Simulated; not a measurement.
# ZnGa2Te4: one candidate structure, part 3 of 3

Aim: relax ZnGa2Te4 from this start, structure listed in a database for this formula (I-4, No. 82), and see where it ends.

DFT PBE, scalar-relativistic, plane waves, PAW.

## 4. The same system, input altered

Input file input.yaml:

```yaml
crystal:
  lattice:
    - [-2.12280815, 2.12280815, 4.20742597]
    - [2.12280815, -2.12280815, 4.20742597]
    - [2.12280815, 2.12280815, -4.20742597]
  atoms:
    - { symbol: Zn, position: [0.0, 0.0, 0.0] }
    - { symbol: Ga, position: [0.5, 0.5, 0.0] }
    - { symbol: Ga, position: [0.25, 0.75, 0.5] }
    - { symbol: Te, position: [0.4001752374, 0.8975547668, 0.030976714] }
    - { symbol: Te, position: [0.1024452332, 0.1334219472, 0.5026204707] }
    - { symbol: Te, position: [0.6308014766, 0.5998247626, 0.4973795293] }
    - { symbol: Te, position: [0.8665780528, 0.3691985234, 0.969023286] }
basis:
  ecutwfc: 420
kpoints:
  mp_grid: { grid: [6, 6, 6] }
hamiltonian:
  xc: pbe
scf:
  occupations: { method: gaussian, width: 0.02 }
  max_iter: 60
output:
  forces: true
  eigenvalues: true
  stress: true
```

Launch:

```bash
dft run input.yaml --threads 1 --pin off --max-ram 2560MiB --backend cpu --events-out ev --progress --plain --runs-dir out
```

Output, shortened:

```text
Warning: RAYON_NUM_THREADS=1 ignored (pool sized by the plan → 1); use --threads N
[...]
Pseudopotentials: kind: paw
Pseudopotential: Zn, paw, valence charge 12, recommended cutoff 420 eV (normal), Zn.paw
Pseudopotential: Ga, paw, valence charge 13, recommended cutoff 420 eV (normal), Ga.paw
Pseudopotential: Te, paw, valence charge 16, recommended cutoff 420 eV (normal), Te.paw
Functional definition: PBE
[...]
Crystal: 7 atoms, lattice volume = 75.840 Å³
[...]
  atom   4  Te    15.93191770    12.29843292    11.46563779
  atom   5  Te    12.29843292   -15.93191770   -11.46563779
  atom   6  Te   -12.29843292    15.93191770   -11.46563779
  atom   7  Te   -15.93191770   -12.29843292    11.46563779
[...]
--- Stress (GPa, compression-positive) ---
      487.523078       0.000003      -0.000000
       -0.000003     487.523078      -0.000000
       -0.000000      -0.000000     480.265947
  P = ⅓ Tr σ = 485.1040 GPa (4851.040 kbar)
--- Band table (eV; the first three rows and the last of 36) ---
[...]
```

It took 25 s on 1 thread of Arm Neoverse V1, shared host; peak memory 0.41 GiB.

## 5. Checking the result

This run ends as converged. It gives a pressure of 485 GPa and a largest force of 23.2 eV/Å, far from the sound run.

All distances are much too short, so cores begin to overlap. The shortest distance in the input is 1.87 Å, between atoms 2 (Ga) and 6 (Te).

Fix: restore the intended size.

```
    run     ending   energy change  pressure (GPa)  gap (eV)  force (eV/Å)  cycles     time
 step 3  converged               0             0.0      1.04          0.01       -  5.7 min
altered  converged  +12.02 eV/atom           485.1      0.00         23.16       9     25 s
```

Changing the structure moves the energy by +12.02 eV/atom, and the pressure goes from 0.0 to 485.1 GPa, the gap on the mesh closes (it was 1.04 eV) and the largest force goes from 0.01 to 23.16 eV/Å.

## 6. Results

The summary covers parts 1 to 3. Changes of volume or cell count from the first structure of part 1.

Formation energies count from the elements, computed with the same settings in runs not shown here.

| quantity | value |
| --- | --- |
| cell (conventional) | a = 6.065 Å, b = 6.065 Å, c = 12.021 Å, α = 90.00°, β = 90.00°, γ = 90.00° |
| space group | I-4 (No. 82) |
| volume | 31.59 Å³/atom |
| gap on the mesh | 1.04 eV |
| formation energy from the elements | -0.383 eV/atom |

In words: The space group stayed I-4, and from the first guess the volume went from 30.80 to 31.59 Å³/atom. With -0.38 eV/atom it lies under the elements, which doesn't yet make it stable against other compounds of them. These runs have no spin-orbit coupling; with Te it would split and shift bands.

These are semilocal Kohn-Sham gaps, which aren't the measured quantity. Such gaps usually fall short of the measured ones; spin-orbit coupling, left out here, narrows gaps with Te, so the two errors partly cancel.
